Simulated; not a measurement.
# Te3Pt2: relaxation and set-up runs, part 2 of 3

The task: find the equilibrium structure of Te3Pt2, then run the references that a scan would need.

DFT PBEsol, scalar-relativistic, plane waves, PAW. Earlier steps stand in the parts before.

## 4. Relaxing cell and atoms

input.yaml

```yaml
crystal:
  lattice:
    - [2.0040779572, 1.1570549481, 16.9255234606]
    - [-2.0040779572, 1.1570549481, 16.9255234606]
    - [0.0, -2.3141098961, 16.9255234606]
  atoms:
    - { symbol: Te, position: [0.1419304287, 0.1419304287, 0.1419304287] }
    - { symbol: Te, position: [0.8580695713, 0.8580695713, 0.8580695713] }
    - { symbol: Te, position: [0.0377251116, 0.0377251116, 0.0377251116] }
    - { symbol: Te, position: [0.9622748884, 0.9622748884, 0.9622748884] }
    - { symbol: Te, position: [0.2449215966, 0.2449215966, 0.2449215966] }
    - { symbol: Te, position: [0.7550784034, 0.7550784034, 0.7550784034] }
    - { symbol: Pt, position: [0.3475061869, 0.3475061869, 0.3475061869] }
    - { symbol: Pt, position: [0.6524938131, 0.6524938131, 0.6524938131] }
    - { symbol: Pt, position: [0.4488251943, 0.4488251943, 0.4488251943] }
    - { symbol: Pt, position: [0.5511748057, 0.5511748057, 0.5511748057] }
basis:
  ecutwfc: 420
kpoints:
  mp_grid: { grid: [12, 12, 12] }
hamiltonian:
  xc: pbesol
  pseudopotentials: { kind: paw, paw: { folder: soft_1 } }
scf:
  occupations: { method: gaussian, width: 0.1 }
output:
  forces: true
  stress: true
  eigenvalues: true
relax:
  adjacent_minimum: "off"
  f_tol: 0.005
  max_steps: 80
  cell: { stress_tol: 0.05 }
```

On the command line:

```sh
dft run input.yaml --threads 4 --pin off --max-ram 8192MiB --backend cpu --events-out ev --progress --plain --runs-dir out
```

Output:

```text
Warning: <dir> the record states the generating functional pbe (its physics header spells it `PBE`), which answers neither for hamiltonian.xc's functional nor for the pbesol family's — results may be inconsistent (PPs are generated against a specific XC)
Warning: <dir> the record states the generating functional pbe (its physics header spells it `PBE`), which answers neither for hamiltonian.xc's functional nor for the pbesol family's — results may be inconsistent (PPs are generated against a specific XC)
Warning: RAYON_NUM_THREADS=4 ignored (pool sized by the plan → 4); use --threads N
basis.fft_grid_basis auto: the FFT boxes are laid along the combinations [[1, 0, -1], [0, 1, -1], [0, 0, 1]] of the cell's own vectors, 4.008, 4.008 and 17.083 Å long. The dense box has 27×27×120 points. Along the cell's own vectors, as sized, it would have 120×120×120, 19.75 times as many. Of the 12 symmetry operations that the crystal satisfies within crystal.symmetry.tolerance (time reversal apart; of a slab, those that keep its plane) the dense box along the cell's own vectors carries 12, and the one as laid loses 8 of those. basis.fft_grid_basis: typed keeps the cell's own vectors: state it where this run's energies or levels are differenced outside the engine with another run's, or held beside a run that keeps those vectors.
Engine: dft, aarch64-unknown-linux-gnu
Pseudopotentials: kind: paw
Pseudopotential: Te, paw, valence charge 16, recommended cutoff 420 eV (normal), <dir>
Pseudopotential: Pt, paw, valence charge 18, recommended cutoff 420 eV (normal), <dir>
Functional definition: PBEsol
  exchange = pbesol_x
  correlation = pbesol_c
Crystal: 10 atoms, lattice volume = 235.484 Å³
Basis set: ecut = 420 eV, 4623 PW (Γ), FFT grids on a1−a3, a2−a3, a3, exchange–correlation on 54×54×240 points (8 copies of the dense FFT grid, shifted against one another)
Bands: 101, of which v1, the nominal top of the filled ones, is band 84 counted from 1 (83 counted from 0)
Symmetry: 12 space group operations
Space group: R-3m (ITA 166), of the structure as read, at distance tolerance 6.2e-5 Å
k-points: 189 of 1728
Non-local potential: Te, projectors of the file, l = 0: 2, l = 1: 2, l = 2: 2, l = 3: 1
Non-local potential: Pt, projectors of the file, l = 0: 3, l = 1: 2, l = 2: 2, l = 3: 1
PAW form: soft (Blöchl's): semilocal exchange-correlation on the pseudo side does not see the compensation charge
PAW frozen core: Te, regenerated for the run's functional, and the local potential with it (the file was generated under x = pbe(κ = 0.804, μ = 0.2195149727645171), c = pbe(β = 0.06672455060314922))
PAW frozen core: Pt, regenerated for the run's functional, and the local potential with it (the file was generated under x = pbe(κ = 0.804, μ = 0.2195149727645171), c = pbe(β = 0.06672455060314922))
PAW one-centre angular grid: Te, 590 points (default); XC on 64 Gauss nodes
PAW one-centre angular grid: Pt, 590 points (default); XC on 64 Gauss nodes
Initial density: superposition of atomic densities (chi_scale 0.1, normalization cell, long waves kept (reshape's long-wave potential 0.68 eV rms))
Initial wavefunctions: pseudopotential atomic-orbital guess
Functional: x = pbesol(κ = 0.804, μ = 0.12345679012345678), c = pbesol(β = 0.046)
SCF iter   1: F=—  HF=-90959.476165 eV  |F-HF|=—  |Δ(HF+E_count)|=         —  Δρ=7.99e-2  dr2=4.46e1  ethr=3.10e-3  ⟨swp⟩=6.7  Hψ=76363  notcnv=0  defer=460
preconditioner: auto → Kerker (q_TF=auto, 2.579 Å⁻¹)  [metal: Δε(μ)=0.003 eV  Ē_g=8.595 eV  σ=0.100 eV  W_gap=0.01  n_scr=72 (ndim 8)  ℏωp=21.1 eV  f_vac=0.005  D(μ)=6.02/eV (n_scr^D=46)]
SCF iter   2: F=—  HF=-90956.383050 eV  |F-HF|=—  |Δ(HF+E_count)|=    3.09e0  Δρ=3.97e-2  dr2=1.90e1  ethr=3.10e-3  ⟨swp⟩=2.3  Hψ=27822  notcnv=0  defer=1948
SCF iter   3: F=—  HF=-90955.239809 eV  |F-HF|=—  |Δ(HF+E_count)|=    1.14e0  Δρ=7.31e-3  dr2=3.94e0  ethr=3.10e-3  ⟨swp⟩=2.7  Hψ=23995  notcnv=0  defer=1949
SCF iter   4: F=—  HF=-90955.092265 eV  |F-HF|=—  |Δ(HF+E_count)|=   1.48e-1  Δρ=3.36e-3  dr2=2.58e-1  ethr=2.34e-3  ⟨swp⟩=1.8  Hψ=22515  notcnv=0  defer=1846
SCF iter   5: F=—  HF=-90955.078332 eV  |F-HF|=—  |Δ(HF+E_count)|=   1.39e-2  Δρ=1.20e-3  dr2=6.04e-2  ethr=1.54e-4  ⟨swp⟩=1.1  Hψ=17194  notcnv=0  defer=1897
SCF iter   6: F=—  HF=-90955.075168 eV  |F-HF|=—  |Δ(HF+E_count)|=   3.16e-3  Δρ=4.44e-4  dr2=1.65e-3  ethr=3.59e-5  ⟨swp⟩=1.2  Hψ=17205  notcnv=0  defer=1897
SCF iter   7: F=—  HF=-90955.075103 eV  |F-HF|=—  |Δ(HF+E_count)|=   6.55e-5  Δρ=1.71e-4  dr2=1.96e-4  ethr=9.82e-7  ⟨swp⟩=2.0  Hψ=29956  notcnv=0  defer=1897
SCF iter   8: F=—  HF=-90955.075093 eV  |F-HF|=—  |Δ(HF+E_count)|=   9.24e-6  Δρ=5.99e-5  dr2=3.32e-5  ethr=1.17e-7  ⟨swp⟩=2.0  Hψ=29925  notcnv=0  defer=1897
SCF iter   9: F=—  HF=-90955.075191 eV  |F-HF|=—  |Δ(HF+E_count)|=   9.77e-5  Δρ=2.09e-5  dr2=5.14e-6  ethr=1.98e-8  ⟨swp⟩=2.0  Hψ=25172  notcnv=0  defer=1909
SCF iter  10: F=—  HF=-90955.075191 eV  |F-HF|=—  |Δ(HF+E_count)|=   2.41e-7  Δρ=7.29e-6  dr2=4.73e-7  ethr=3.06e-9  ⟨swp⟩=2.0  Hψ=19927  notcnv=0  defer=1909
SCF iter  11: F=-90955.075191 eV  HF=-90955.075191 eV  |F-HF|=4.12e-8  |Δ(HF+E_count)|=   1.01e-8  Δρ=2.90e-6  dr2=6.58e-8  ethr=5.95e-11  ⟨swp⟩=13.4  Hψ=99475  notcnv=0
SCF 1 converged in 11 iterations: F = -90955.075191 eV  dr2 = 6.58e-8
relax step   1: F+E_penalty+E_count = -90955.07519068 eV  Δ(F+E_penalty+E_count) = +0.000e0 eV  max|allowed force component| = 1.045e-1 eV/Å  Δτ_max = 0.0000 Å  P = +0.039 GPa  Ω = 235.484 Å³  (11 SCF iters, dr2 threshold 1.00e-7 eV, accepted)
[... from here on, the SCF cycles and remarks between the steps are left out ...]
relax step   2: F+E_penalty+E_count = -90955.02800176 eV  Δ(F+E_penalty+E_count) = +4.719e-2 eV  max|allowed force component| = 3.638e-1 eV/Å  Δτ_max = 0.0988 Å  P = +0.302 GPa  Ω = 229.863 Å³  energy of the carried Pulay correction = +1.797e-3 eV  (8 SCF iters, dr2 threshold 6.83e-7 eV, rejected (line search))
relax step   3: F+E_penalty+E_count = -90955.07861874 eV  Δ(F+E_penalty+E_count) = -3.428e-3 eV  max|allowed force component| = 4.982e-2 eV/Å  Δτ_max = 0.0134 Å  P = +0.159 GPa  Ω = 234.101 Å³  energy of the carried Pulay correction = +4.381e-4 eV  (9 SCF iters, accepted)
relax step   4: F+E_penalty+E_count = -90955.07703833 eV  Δ(F+E_penalty+E_count) = +1.580e-3 eV  max|allowed force component| = 6.466e-2 eV/Å  Δτ_max = 0.0041 Å  P = -0.482 GPa  Ω = 235.017 Å³  energy of the carried Pulay correction = +1.478e-4 eV  (6 SCF iters, dr2 threshold 1.65e-7 eV, rejected (line search))
relax step   5: F+E_penalty+E_count = -90955.07973720 eV  Δ(F+E_penalty+E_count) = -1.118e-3 eV  max|allowed force component| = 7.917e-3 eV/Å  Δτ_max = 0.0082 Å  P = -0.026 GPa  Ω = 234.288 Å³  energy of the carried Pulay correction = +3.789e-4 eV  (10 SCF iters, accepted)
relax step   6: F+E_penalty+E_count = -90955.07979775 eV  Δ(F+E_penalty+E_count) = -6.055e-5 eV  max|allowed force component| = 1.642e-2 eV/Å  Δτ_max = 0.0019 Å  P = +0.016 GPa  Ω = 234.139 Å³  energy of the carried Pulay correction = +4.261e-4 eV  (6 SCF iters, dr2 threshold 8.91e-9 eV, accepted)
relax step   7: F+E_penalty+E_count = -90955.07981415 eV  Δ(F+E_penalty+E_count) = -1.640e-5 eV  max|allowed force component| = 3.961e-4 eV/Å  Δτ_max = 0.0009 Å  P = +0.000 GPa  Ω = 234.174 Å³  energy of the carried Pulay correction = +4.149e-4 eV  (5 SCF iters, dr2 threshold 1.68e-8 eV, accepted)
relax step   8: F+E_penalty+E_count = -90955.07940249 eV  Δ(F+E_penalty+E_count) = +4.117e-4 eV  max|allowed force component| = 3.950e-4 eV/Å  Δτ_max = 0.0000 Å  P = +0.001 GPa  Ω = 234.174 Å³  stress off target by 1.11e-3 GPa  SCF on the basis re-selected at this cell (its energy is not comparable with the rows above)  (7 SCF iters)
basis re-selected at this cell: Δ(F+E_penalty+E_count) = +4.117e-4 eV, ΔP = +0.000 GPa vs the last step (what re-selecting the basis moved, of the pressure what is left beyond the Pulay correction that the steps carried, after the strain that the cell walked since its last selection, with what the two solves' SCF thresholds leave and, on support functions, any second-order correction that the steps lacked; it is no measure of the basis error at this ecutwfc). This SCF's stress stands 1.11e-3 GPa from its target on what of the cell is left free (relax.cell.stress_tol is 5.00e-2 GPa) and its largest allowed force component is 3.95e-4 eV/Å (relax.f_tol is 5.00e-3 eV/Å): within both
SCF converged after 7 iterations
Free energy (F): -90955.079402 eV
Harris-Foulkes:  -90955.079402 eV  (|F-HF|=4.37e-11)
Internal energy: -90955.065364 eV  (E = F + TS)
E sigma→0 (E₀):  -90955.072383 eV
Entropy (-TS):   -0.014038 eV (-1.404 meV/atom)
Fermi energy:    14.128497 eV
--- Per-component energies (eV) ---
  E_band       = -2308.211133
  E_kinetic    = 3430.922037
  E_local      = -18137.926959  (includes V_loc(G=0)·N_el)
  E_nonlocal   = 1233.721427
  E_hartree    = 8260.466574
  E_xc         = -1659.130369
  E_vxc        = -1702.889822  (∫ρ·V_xc dr)
  E_paw        = -64942.401235  (= ΣΔE_a)
  E_vpaw       = -3652.975973  (= ΣTr[D̂ρ^β])
  E_aug_tail   = 0.004895  (compensation charges beyond the density's cutoff)
  E_ewald      = -19144.118726
  E_core_change = 3.396992  (= ΣΔE_core)
  E_smearing   = -0.014038  (= −TS)
  E_closure    = 0.000000  (closes the sum)
  Σ components = -90955.079402   (vs F -90955.079402, Δ=0.00e0)
--- Forces (eV/Å), atoms counted from 1 ---
  atom   1  Te     0.00000000     0.00000000     0.00028908
  atom   2  Te     0.00000000    -0.00000000    -0.00028908
  atom   3  Te     0.00000000    -0.00000000    -0.00017927
  atom   4  Te     0.00000000     0.00000000     0.00017927
  atom   5  Te     0.00000000     0.00000000     0.00017414
  atom   6  Te     0.00000000    -0.00000000    -0.00017414
  atom   7  Pt     0.00000000     0.00000000     0.00039503
  atom   8  Pt     0.00000000    -0.00000000    -0.00039503
  atom   9  Pt    -0.00000000    -0.00000000    -0.00020284
  atom  10  Pt     0.00000000     0.00000000     0.00020284
  max |Σ_I F_I| component: 2.31e-18 eV/Å
--- Stress (GPa, compression-positive) ---
        0.001107       0.000000       0.000000
        0.000000       0.001107      -0.000000
        0.000000      -0.000000       0.000086
  P = ⅓ Tr σ = 0.0008 GPa (0.008 kbar)
--- Band table (eV; the first three rows and the last of 189) ---
  k-point 0: bands = ["-85.0729", "-85.0729", "-84.3854", "-84.3634", "-39.2178", "-39.2178", "-39.2178", "-39.2178", "-39.1356", "-39.1355", "-38.6292", "-38.6292", "-38.4910", "-38.4910", "-38.4309", "-38.3368", "-23.3015", "-23.3015", "-23.2908", "-23.2865", "-23.2848", "-23.2848", "-23.2817", "-23.2817", "-23.2791", "-23.2791", "-23.2358", "-23.2358", "-23.2358", "-23.2358", "-23.2329", "-23.2329", "-23.2280", "-23.2280", "-23.2280", "-23.2280", "-23.1642", "-23.1642", "-23.1641", "-23.1641", "-23.1469", "-23.1469", "-23.1463", "-23.1463", "-23.1452", "-23.1417", "0.1750", "0.5942", "0.9844", "1.8192", "2.3359", "3.2822", "7.3025", "8.4676", "8.4676", "8.5191", "8.5191", "8.6078", "8.6401", "8.6401", "8.8384", "9.2184", "9.2184", "9.7881", "10.3781", "10.3781", "10.3972", "10.3972", "11.0719", "11.0719", "11.5799", "11.8914", "12.2322", "12.2322", "12.3921", "12.9662", "13.2078", "13.2078", "13.5662", "13.5662", "13.7359", "14.7472", "14.7472", "15.5074", "15.6870", "15.6870", "15.8401", "15.8401", "16.6364", "16.7109", "16.7109", "17.0854", "17.7128", "18.5698", "19.0416", "19.5144", "19.5144", "19.6451", "19.9095", "20.0641", "20.0641"]
[... 3 lines left out ...]
--- Relaxed structure (7 steps of the walk, 5 accepted, 1 SCFs on fresh bases) ---
  F+E_penalty+E_count = -90955.07940249 eV   max|allowed force component| = 3.950e-4 eV/Å   (the final SCF, on the basis selected at the relaxed cell)
  cell:  # Å, volume = 234.1743 Å³
    - [2.0061283212063246, 1.1582387262939373, 16.796980769476512]
    - [-2.0061283212063246, 1.1582387262939373, 16.796980769476512]
    - [-1.3354858879350556e-33, -2.316477452538258, 16.796980769479934]
  atoms:
    - { symbol: Te, position: [0.14204025896046193, 0.14204025896046193, 0.1420402589604619] }
    - { symbol: Te, position: [0.8579597410395381, 0.8579597410395381, 0.8579597410395381] }
    - { symbol: Te, position: [0.038017594636263814, 0.038017594636263814, 0.03801759463626381] }
    - { symbol: Te, position: [0.9619824053637361, 0.9619824053637361, 0.9619824053637361] }
    - { symbol: Te, position: [0.2452130569605052, 0.2452130569605052, 0.2452130569605052] }
    - { symbol: Te, position: [0.7547869430394946, 0.7547869430394946, 0.7547869430394946] }
    - { symbol: Pt, position: [0.3474492004846312, 0.3474492004846312, 0.3474492004846311] }
    - { symbol: Pt, position: [0.6525507995153691, 0.6525507995153691, 0.652550799515369] }
    - { symbol: Pt, position: [0.4487588049008794, 0.4487588049008794, 0.4487588049008792] }
    - { symbol: Pt, position: [0.5512411950991205, 0.5512411950991205, 0.5512411950991205] }
```

Run time: 7.5 min. Hardware: 4 threads of Arm Neoverse V2, shared host; peak memory 2.8 GiB.

Step by step:

```
step  energy from step 1 (eV/cell)  largest force component (eV/Å)  pressure (GPa)  volume (Å³)
   1                        0.0000                          0.1045            0.04       235.48
   2                        0.0472                          0.3638            0.30       229.86
   3                       -0.0034                          0.0498            0.16       234.10
   4                       -0.0018                          0.0647           -0.48       235.02
   5                       -0.0045                          0.0079           -0.03       234.29
   6                       -0.0046                          0.0164            0.02       234.14
   7                       -0.0046                          0.0004            0.00       234.17
   8                       -0.0042                          0.0004            0.00       234.17
```

Step 1 is the start. Step 8 repeats the geometry before it on a plane-wave basis chosen anew for that cell, so its energy need not be comparable with the rows above. Steps 2, 4 were tried and not accepted.

Lengths and angles in the start's conventional setting:

|  | before | after | change |
| --- | --- | --- | --- |
| a (Å) | 4.008 | 4.012 | +0.1 % |
| b (Å) | 4.008 | 4.012 | +0.1 % |
| c (Å) | 50.777 | 50.391 | -0.8 % |
| volume (Å³/atom) | 23.55 | 23.42 | -0.6 % |
| shortest distance (Å) | 2.605 | 2.611 | +0.2 % |
| space group (0.01 Å) | R-3m | R-3m | same |

The run keeps the 12 symmetry operations of the start, so it could not have lowered the symmetry.

## 5. Changed: xc_grid 4, occupations.method fermi_dirac, occupations.width 0.005, n_extra_bands 16, ecutwfc left out

input.yaml

```yaml
crystal:
  lattice:
    - [2.0061283212, 1.1582387263, 16.7969807695]
    - [-2.0061283212, 1.1582387263, 16.7969807695]
    - [0.0, -2.3164774525, 16.7969807695]
  atoms:
    - { symbol: Te, position: [0.142040259, 0.142040259, 0.142040259] }
    - { symbol: Te, position: [0.857959741, 0.857959741, 0.857959741] }
    - { symbol: Te, position: [0.0380175946, 0.0380175946, 0.0380175946] }
    - { symbol: Te, position: [0.9619824054, 0.9619824054, 0.9619824054] }
    - { symbol: Te, position: [0.245213057, 0.245213057, 0.245213057] }
    - { symbol: Te, position: [0.754786943, 0.754786943, 0.754786943] }
    - { symbol: Pt, position: [0.3474492005, 0.3474492005, 0.3474492005] }
    - { symbol: Pt, position: [0.6525507995, 0.6525507995, 0.6525507995] }
    - { symbol: Pt, position: [0.4487588049, 0.4487588049, 0.4487588049] }
    - { symbol: Pt, position: [0.5512411951, 0.5512411951, 0.5512411951] }
basis:
  xc_grid: 4
kpoints:
  mp_grid: { grid: [12, 12, 12] }
hamiltonian:
  xc: pbesol
  pseudopotentials: { kind: paw, paw: { folder: soft_1 } }
scf:
  occupations: { method: fermi_dirac, width: 0.005 }
  n_extra_bands: 16
output:
  forces: true
  eigenvalues: true
  stress: true
```

On the command line:

```sh
dft run input.yaml --threads 4 --pin off --max-ram 8192MiB --backend cpu --events-out ev --progress --plain --runs-dir out
```

Output, cut to the lines that bear on the results:

```text
Warning: <dir> the record states the generating functional pbe (its physics header spells it `PBE`), which answers neither for hamiltonian.xc's functional nor for the pbesol family's — results may be inconsistent (PPs are generated against a specific XC)
[...]
Warning: RAYON_NUM_THREADS=4 ignored (pool sized by the plan → 4); use --threads N
[...]
scf.n_extra_bands = 16 over 84 filled bands (N_el = 168.0): the run solves 100 bands
[...]
[... 2 set-up lines as earlier in the session ...]
[...]
  atom   2  Te     0.00000000    -0.00000000    -0.00056284
  atom   3  Te     0.00000000     0.00000000     0.00517736
  atom   4  Te     0.00000000    -0.00000000    -0.00517736
  atom   5  Te     0.00000000     0.00000000     0.00160071
  atom   6  Te     0.00000000    -0.00000000    -0.00160071
  atom   7  Pt     0.00000000    -0.00000000    -0.00228482
  atom   8  Pt     0.00000000     0.00000000     0.00228482
[...]
--- Stress (GPa, compression-positive) ---
        0.004610       0.000000      -0.000000
        0.000000       0.004610      -0.000000
       -0.000000      -0.000000      -0.036776
  P = ⅓ Tr σ = -0.0092 GPa (-0.092 kbar)
--- Band table (eV; the first three rows and the last of 189) ---
[...]
```

Wall time 51 s (4 threads of Arm Neoverse V2, shared host); peak memory 2.8 GiB.

| run | ending | energy change | pressure (GPa) | gap (eV) | force (eV/Å) | cycles | time |
| --- | --- | --- | --- | --- | --- | --- | --- |
| step 4 | converged | 0 | 0.0 | 0.00 | 0.00 | - | 7.5 min |
| variant | converged | +0.1 meV/atom (σ→0) | 0.0 | 0.00 | 0.01 | 11 | 51 s |

Changing the numerical grids, smearing and band count leaves the energy as it was (+0.1 meV/atom).

(Continued in part 3 of 3.)
